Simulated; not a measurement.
# Ba in [Xe] 6s2: an all-electron calculation

Wanted: eigenvalues, radial structure and energy terms of neutral barium.

Method: scalar-relativistic Kohn-Sham, r2SCAN, spin-unpolarised, spherical densities, finite nucleus. Code: a radial shooting solver on a logarithmic mesh, Libxc functionals.

## (1) Starting point

| Property | Result |
| --- | --- |
| element | barium (Z = 56) |
| charge | 0 |
| electrons | 56 |
| configuration | [Xe] 6s2 |
| nuclear rms radius | 4.8378 fm |

The outer shells:

Ba
```
[Xe] core
6s [↑↓]
```

## (2) The calculation

The run's settings:

```text
Z 56
configuration [Xe] 6s2
relativity scalar-relativistic
functional r2scan,r2scan
spin unpolarised
nucleus finite rms 4.8378 fm
c 137.035999084
```

Launch:

```
$ python run_ks.py task.json out
```

All runs below come from this command, one after another.

**Question.** What will this run give?

As calculated:

```
                        quantity                value
                    total energy   -8136.2594 hartree
exchange-correlation share of it               2.43 %
                            −T/E               1.0556
          highest occupied level        6s, -3.267 eV
    most extended occupied level  6s, <r> = 4.89 bohr
 radius at density 0.001 e/bohr³            5.56 bohr
    maxima of the radial density                    4
         ionisation energy, NIST      5.212 (exp.) eV
```

What this shows: 6 principal shells are occupied and 4 maxima appear in the radial density; where shells overlap, one shows as a shoulder or not at all. Relativity lifts −T/E to 1.056. Minus the highest eigenvalue, 3.267 eV, is 63 % of the tabulated ionisation energy (5.212 eV); the potential of a semilocal functional falls off too fast, so its top eigenvalue is too shallow. 

**Sources of the measured values.**

From NIST: ionisation energy of Ba 5.21166 eV.

The run behind this took 0.11 s (wall time) on one thread (processor not recorded).
